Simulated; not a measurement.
# GePt: energy landscapes

Aim: for GePt, break the symmetry and see whether a relaxation comes back.

Method: DFT PBEsol, scalar-relativistic, plane waves, PAW.

1 further run of the same task is left out (set aside as unsound or not needed).

## (1) The system as given

Symmetry: Pnma, No. 62, orthorhombic system. The conventional cell has a = 5.741 Å, b = 3.700 Å, c = 6.092 Å, α = 90.00°, β = 90.00°, γ = 90.00°. Ge (site symmetry m) has 6 Pt at 2.49 to 2.66 Å as nearest neighbours. Around Pt (site symmetry m) lie 6 Ge at 2.49 to 2.66 Å.

As a file:

```
CELL_PARAMETERS angstrom
5.74060 0.00000 0.00000
0.00000 3.70034 0.00000
0.00000 0.00000 6.09244
ATOMIC_POSITIONS crystal
Ge 0.81516 0.75000 0.58802
Ge 0.18484 0.25000 0.41198
Ge 0.68484 0.25000 0.08802
Ge 0.31516 0.75000 0.91198
Pt 0.99924 0.75000 0.19116
Pt 0.00076 0.25000 0.80884
Pt 0.50076 0.25000 0.69116
Pt 0.49924 0.75000 0.30884
```

It is the result of an earlier relaxation at this level (volume 16.18 Å³/atom; gap on the mesh: none (metal)).

## (2) The reference: the undisturbed cell on the scan's mesh

input.yaml reads:

```yaml
crystal:
  lattice:
    - [5.7406004532, 0.0, 0.0]
    - [0.0, 3.7003360032, 0.0]
    - [0.0, 0.0, 6.0924386789]
  atoms:
    - { symbol: Ge, position: [0.8151594241, 0.75, 0.5880228863] }
    - { symbol: Ge, position: [0.1848405759, 0.25, 0.4119771137] }
    - { symbol: Ge, position: [0.6848405759, 0.25, 0.0880228863] }
    - { symbol: Ge, position: [0.3151594241, 0.75, 0.9119771137] }
    - { symbol: Pt, position: [0.999243469, 0.75, 0.1911593652] }
    - { symbol: Pt, position: [0.000756531, 0.25, 0.8088406348] }
    - { symbol: Pt, position: [0.500756531, 0.25, 0.6911593652] }
    - { symbol: Pt, position: [0.499243469, 0.75, 0.3088406348] }
basis:
  ecutwfc: 420
kpoints:
  mp_grid: { grid: [6, 10, 6] }
hamiltonian:
  xc: pbesol
scf:
  occupations: { method: gaussian, width: 0.15 }
output:
  forces: true
  stress: true
  eigenvalues: true
```

The run is started by

```
$ dft run input.yaml --threads 2 --pin off --max-ram 5120MiB --backend cpu --events-out ev --progress --plain --runs-dir out
```

The program printed:

```text
Warning: RAYON_NUM_THREADS=2 ignored (pool sized by the plan → 2); use --threads N
Engine: dft, x86_64-unknown-linux-gnu
Pseudopotentials: kind: paw
Pseudopotential: Ge, paw, valence charge 14, recommended cutoff 420 eV (normal), Ge.paw
Pseudopotential: Pt, paw, valence charge 18, recommended cutoff 420 eV (normal), Pt.paw
Functional definition: PBEsol
  exchange = pbesol_x
  correlation = pbesol_c
Crystal: 8 atoms, lattice volume = 129.416 Å³
Basis set: ecut = 420 eV, 2543 PW (Γ), exchange–correlation on 80×50×90 points (8 copies of the dense FFT grid, shifted against one another)
Bands: 77, of which v1, the nominal top of the filled ones, is band 64 counted from 1 (63 counted from 0)
Symmetry: 8 space group operations
Space group: Pnma (ITA 62), of the structure as read, at distance tolerance 5.1e-5 Å
k-points: 96 of 360
Non-local potential: Ge, projectors of the file, l = 0: 2, l = 1: 2, l = 2: 3, l = 3: 1
Non-local potential: Pt, projectors of the file, l = 0: 3, l = 1: 2, l = 2: 2, l = 3: 1
PAW form: soft (Blöchl's): semilocal exchange-correlation on the pseudo side does not see the compensation charge
PAW frozen core: Ge, regenerated for the run's functional, and the local potential with it (the file was generated under x = pbe(κ = 0.804, μ = 0.2195149727645171), c = pbe(β = 0.06672455060314922))
PAW frozen core: Pt, regenerated for the run's functional, and the local potential with it (the file was generated under x = pbe(κ = 0.804, μ = 0.2195149727645171), c = pbe(β = 0.06672455060314922))
PAW one-centre angular grid: Ge, 590 points (default); XC on 64 Gauss nodes
PAW one-centre angular grid: Pt, 590 points (default); XC on 64 Gauss nodes
Initial density: superposition of atomic densities (neutral atoms: chi_scale 0, normalization atom), corrected by the library's trained network
Initial wavefunctions: pseudopotential atomic-orbital guess
Functional: x = pbesol(κ = 0.804, μ = 0.12345679012345678), c = pbesol(β = 0.046)
SCF iter   1: F=—  HF=-66553.333619 eV  |F-HF|=—  |Δ(HF+E_count)|=         —  Δρ=4.81e-3  dr2=2.39e-2  ethr=1.77e-3  ⟨swp⟩=5.1  Hψ=24163  notcnv=0  defer=39
preconditioner: auto → Kerker (q_TF=auto, 2.723 Å⁻¹)  [metal: Δε(μ)=0.005 eV  Ē_g=17.321 eV  σ=0.150 eV  W_gap=0.02  n_scr=42 (ndim 8)  ℏωp=32.0 eV  f_vac=0.001  D(μ)=2.14/eV (n_scr^D=10)]
SCF iter   2: F=—  HF=-66553.330669 eV  |F-HF|=—  |Δ(HF+E_count)|=   2.95e-3  Δρ=2.05e-3  dr2=2.94e-3  ethr=1.86e-5  ⟨swp⟩=2.0  Hψ=12628  notcnv=0  defer=39
SCF iter   3: F=—  HF=-66553.330528 eV  |F-HF|=—  |Δ(HF+E_count)|=   1.42e-4  Δρ=8.23e-4  dr2=4.95e-4  ethr=2.29e-6  ⟨swp⟩=2.0  Hψ=8890  notcnv=0  defer=39
SCF iter   4: F=—  HF=-66553.330536 eV  |F-HF|=—  |Δ(HF+E_count)|=   8.49e-6  Δρ=2.59e-4  dr2=7.09e-5  ethr=3.86e-7  ⟨swp⟩=2.0  Hψ=10660  notcnv=0  defer=39
SCF iter   5: F=—  HF=-66553.330489 eV  |F-HF|=—  |Δ(HF+E_count)|=   4.74e-5  Δρ=8.00e-5  dr2=9.61e-6  ethr=5.54e-8  ⟨swp⟩=2.4  Hψ=11106  notcnv=0  defer=39
SCF iter   6: F=—  HF=-66553.330488 eV  |F-HF|=—  |Δ(HF+E_count)|=   8.08e-7  Δρ=2.22e-5  dr2=7.41e-7  ethr=7.51e-9  ⟨swp⟩=2.1  Hψ=9794  notcnv=0  defer=39
SCF iter   7: F=-66553.330488 eV  HF=-66553.330488 eV  |F-HF|=4.82e-9  |Δ(HF+E_count)|=   4.68e-8  Δρ=5.75e-6  dr2=3.91e-8  ethr=7.81e-11  ⟨swp⟩=8.4  Hψ=28263  notcnv=0
SCF 1 converged in 7 iterations: F = -66553.330488 eV  dr2 = 3.91e-8
SCF converged after 7 iterations
Free energy (F): -66553.330488 eV
Harris-Foulkes:  -66553.330488 eV  (|F-HF|=4.82e-9)
Internal energy: -66553.306637 eV  (E = F + TS)
E sigma→0 (E₀):  -66553.318563 eV
Entropy (-TS):   -0.023851 eV (-2.981 meV/atom)
Fermi energy:    17.763487 eV
--- Per-component energies (eV) ---
  E_band       = -1085.848836
  E_kinetic    = 3007.152177
  E_local      = -15042.157460  (includes V_loc(G=0)·N_el)
  E_nonlocal   = 2492.654515
  E_hartree    = 6176.796776
  E_xc         = -1346.181292
  E_vxc        = -1475.299317  (∫ρ·V_xc dr)
  E_paw        = -45184.883553  (= ΣΔE_a)
  E_vpaw       = -2421.787677  (= ΣTr[D̂ρ^β])
  E_aug_tail   = 0.001999  (compensation charges beyond the density's cutoff)
  E_ewald      = -16661.509469
  E_core_change = 4.819670  (= ΣΔE_core)
  E_smearing   = -0.023851  (= −TS)
  E_closure    = 0.000000  (closes the sum)
  Σ components = -66553.330488   (vs F -66553.330488, Δ=0.00e0)
--- Forces (eV/Å), atoms counted from 1 ---
  atom   1  Ge    -0.00215620     0.00000000    -0.00058281
  atom   2  Ge     0.00215620    -0.00000000     0.00058281
  atom   3  Ge     0.00215620    -0.00000000    -0.00058281
  atom   4  Ge    -0.00215620     0.00000000     0.00058281
  atom   5  Pt     0.00023468     0.00000000    -0.00050335
  atom   6  Pt    -0.00023468    -0.00000000     0.00050335
  atom   7  Pt    -0.00023468    -0.00000000    -0.00050335
  atom   8  Pt     0.00023468     0.00000000     0.00050335
  max |Σ_I F_I| component: 0.00e0 eV/Å
--- Stress (GPa, compression-positive) ---
        0.019036      -0.000000      -0.000000
       -0.000000       0.043037       0.000000
       -0.000000       0.000000      -0.016702
  P = ⅓ Tr σ = 0.0151 GPa (0.151 kbar)
--- Band table (eV; the first three rows and the last of 96) ---
  k-point 0: bands = ["-81.4057", "-81.4018", "-81.4014", "-81.3975", "-35.7011", "-35.6912", "-35.6782", "-35.6465", "-35.6189", "-35.6151", "-35.6037", "-35.5995", "-35.5766", "-35.5652", "-35.5508", "-35.5480", "-7.4037", "-7.3962", "-7.3936", "-7.3908", "-7.3792", "-7.3649", "-7.3562", "-7.3551", "-7.3509", "-7.3491", "-7.3442", "-7.3432", "-7.3359", "-7.3321", "-7.3318", "-7.3313", "-7.3291", "-7.3286", "-7.3262", "-7.3249", "4.5963", "7.6705", "7.7548", "8.9370", "10.2750", "10.2938", "11.7118", "11.8932", "12.0146", "12.1633", "12.3303", "12.7830", "12.9482", "12.9719", "13.4144", "13.7280", "13.7381", "14.4061", "14.4688", "14.6166", "14.7348", "14.7862", "14.9501", "15.0565", "15.2742", "16.2514", "16.3315", "16.7639", "18.3799", "18.6760", "20.7672", "20.9757", "21.1267", "21.4674", "22.5141", "22.8771", "22.9140", "23.4916", "23.9531", "24.0916", "25.1548"]
  k-point 1: bands = ["-81.4056", "-81.4027", "-81.4006", "-81.3977", "-35.7006", "-35.6925", "-35.6758", "-35.6492", "-35.6168", "-35.6144", "-35.6047", "-35.6005", "-35.5756", "-35.5659", "-35.5507", "-35.5482", "-7.4030", "-7.3965", "-7.3932", "-7.3908", "-7.3782", "-7.3658", "-7.3554", "-7.3547", "-7.3507", "-7.3496", "-7.3449", "-7.3442", "-7.3370", "-7.3333", "-7.3316", "-7.3307", "-7.3281", "-7.3278", "-7.3273", "-7.3243", "4.7178", "7.1181", "8.0838", "8.8835", "9.9151", "11.0690", "11.6686", "11.9560", "12.0539", "12.2045", "12.2969", "12.6345", "12.9562", "13.0099", "13.3327", "13.3831", "13.7715", "14.2952", "14.4883", "14.5080", "14.5436", "14.6713", "14.9165", "15.0309", "15.7673", "16.1155", "16.7963", "16.8120", "18.6264", "18.7880", "20.4897", "20.5850", "21.3301", "21.7594", "21.7691", "22.8195", "23.2643", "23.9749", "24.0651", "24.4801", "24.7299"]
  k-point 2: bands = ["-81.4052", "-81.4037", "-81.3996", "-81.3981", "-35.6992", "-35.6948", "-35.6701", "-35.6555", "-35.6126", "-35.6122", "-35.6071", "-35.6033", "-35.5732", "-35.5676", "-35.5503", "-35.5489", "-7.4013", "-7.3976", "-7.3923", "-7.3908", "-7.3754", "-7.3683", "-7.3536", "-7.3530", "-7.3507", "-7.3501", "-7.3469", "-7.3465", "-7.3381", "-7.3361", "-7.3312", "-7.3289", "-7.3287", "-7.3269", "-7.3267", "-7.3242", "5.0752", "6.3656", "8.3375", "8.7423", "10.0789", "11.3579", "11.8187", "12.0878", "12.1067", "12.1482", "12.2641", "12.3316", "12.9589", "13.1388", "13.1838", "13.4282", "13.6605", "14.0378", "14.2360", "14.2852", "14.4475", "14.7023", "14.9553", "15.3272", "15.5544", "16.0762", "17.1047", "17.7717", "18.6488", "19.1258", "19.7837", "20.0390", "21.3425", "21.7582", "22.3946", "23.4406", "23.4866", "23.6303", "24.4780", "24.8064", "24.8155"]
  k-point 95: bands = ["-81.4015", "-81.4015", "-81.4015", "-81.4015", "-35.6717", "-35.6717", "-35.6717", "-35.6717", "-35.6085", "-35.6085", "-35.6085", "-35.6085", "-35.5753", "-35.5753", "-35.5753", "-35.5753", "-7.3900", "-7.3900", "-7.3900", "-7.3900", "-7.3689", "-7.3689", "-7.3689", "-7.3689", "-7.3435", "-7.3435", "-7.3435", "-7.3435", "-7.3335", "-7.3335", "-7.3335", "-7.3335", "-7.3216", "-7.3216", "-7.3216", "-7.3216", "7.8053", "7.8053", "7.8053", "7.8053", "10.7364", "10.7364", "10.7364", "10.7364", "12.5304", "12.5304", "12.5304", "12.5304", "13.2459", "13.2459", "13.2459", "13.2459", "14.2320", "14.2320", "14.2320", "14.2320", "14.7510", "14.7510", "14.7510", "14.7510", "15.2785", "15.2785", "15.2785", "15.2785", "20.2203", "20.2203", "20.2203", "20.2203", "20.8133", "20.8133", "20.8133", "20.8133", "22.5686", "22.5686", "22.5686", "22.5686", "25.4154"]
```

It took 12 s on 2 threads of Intel Xeon 6975P-C (Granite Rapids), shared host; peak memory 0.94 GiB.

The reference gives a free energy of -66553.3305 eV, pressure 0.02 GPa, largest force 0.002 eV/Å and gap on the mesh none (metal).

## (3) Breaking the symmetry

All atoms moved at random, sigma 0.1 Å a component, cell strained at random, sigma 0.1. Displacements in the unstrained cell, with the mean shift removed:

```
atom  ux (Å)  uy (Å)  uz (Å)
 Ge1   0.045  -0.012  -0.017
 Ge2   0.011   0.059   0.064
 Ge3   0.064   0.064  -0.001
 Ge4   0.018  -0.067   0.011
 Pt5   0.084   0.086  -0.069
 Pt6  -0.053   0.043  -0.025
 Pt7  -0.130  -0.197  -0.033
 Pt8  -0.037   0.024   0.068
```

Strain (xx, yy, zz, yz, xz, xy; engineering shear): (-0.2288, 0.0264, 0.1603, -0.0049, 0.0563, -0.1393).

## (4) The disturbed cell, one point

input.yaml reads:

```yaml
crystal:
  lattice:
    - [4.4270291155, -0.3999626751, 0.1615810964]
    - [-0.257812105, 3.7981871712, -0.0090603204]
    - [0.1714843124, -0.0149174147, 7.0687508027]
  atoms:
    - { symbol: Ge, position: [0.8229429194, 0.7467080731, 0.5852913239] }
    - { symbol: Ge, position: [0.1866938682, 0.2660463591, 0.4225270304] }
    - { symbol: Ge, position: [0.6959843657, 0.2671817142, 0.0879411328] }
    - { symbol: Ge, position: [0.3182277253, 0.7319549044, 0.9137932141] }
    - { symbol: Pt, position: [1.0138006833, 0.7733128264, 0.1797638312] }
    - { symbol: Pt, position: [-0.0085409257, 0.261655633, 0.8048184924] }
    - { symbol: Pt, position: [0.4781288364, 0.1966595251, 0.6858083691] }
    - { symbol: Pt, position: [0.4927625275, 0.7564809647, 0.3200566062] }
basis:
  ecutwfc: 420
kpoints:
  mp_grid: { grid: [6, 10, 6] }
hamiltonian:
  xc: pbesol
scf:
  occupations: { method: gaussian, width: 0.15 }
output:
  forces: true
  stress: true
  eigenvalues: true
```

The run is started by

```
$ dft run input.yaml --threads 2 --pin off --max-ram 5120MiB --backend cpu --events-out ev --progress --plain --runs-dir out
```

The program printed (excerpt; [...] marks lines left out):

```text
Warning: RAYON_NUM_THREADS=2 ignored (pool sized by the plan → 2); use --threads N
[...]
Pseudopotentials: kind: paw
Pseudopotential: Ge, paw, valence charge 14, recommended cutoff 420 eV (normal), Ge.paw
Pseudopotential: Pt, paw, valence charge 18, recommended cutoff 420 eV (normal), Pt.paw
Functional definition: PBEsol
[...]
Crystal: 8 atoms, lattice volume = 118.025 Å³
[...]
  atom   5  Pt    -0.74874263     2.17616554    -0.01971686
  atom   6  Pt    -3.40246460    -0.73016292     0.84177730
  atom   7  Pt     3.25658821    -1.04346057    -1.77327946
  atom   8  Pt     2.06665523     2.03971992     0.87230946
[...]
--- Stress (GPa, compression-positive) ---
       78.125343       5.613504      -4.499189
        5.613506      29.135769       1.313883
       -4.499189       1.313883      28.786745
  P = ⅓ Tr σ = 45.3493 GPa (453.493 kbar)
--- Band table (eV; the first three rows and the last of 184) ---
[...]
```

It took 37 s on 2 threads of Intel Xeon 6975P-C (Granite Rapids), shared host; peak memory 1.3 GiB.

(Continued in part 2 of 4.)
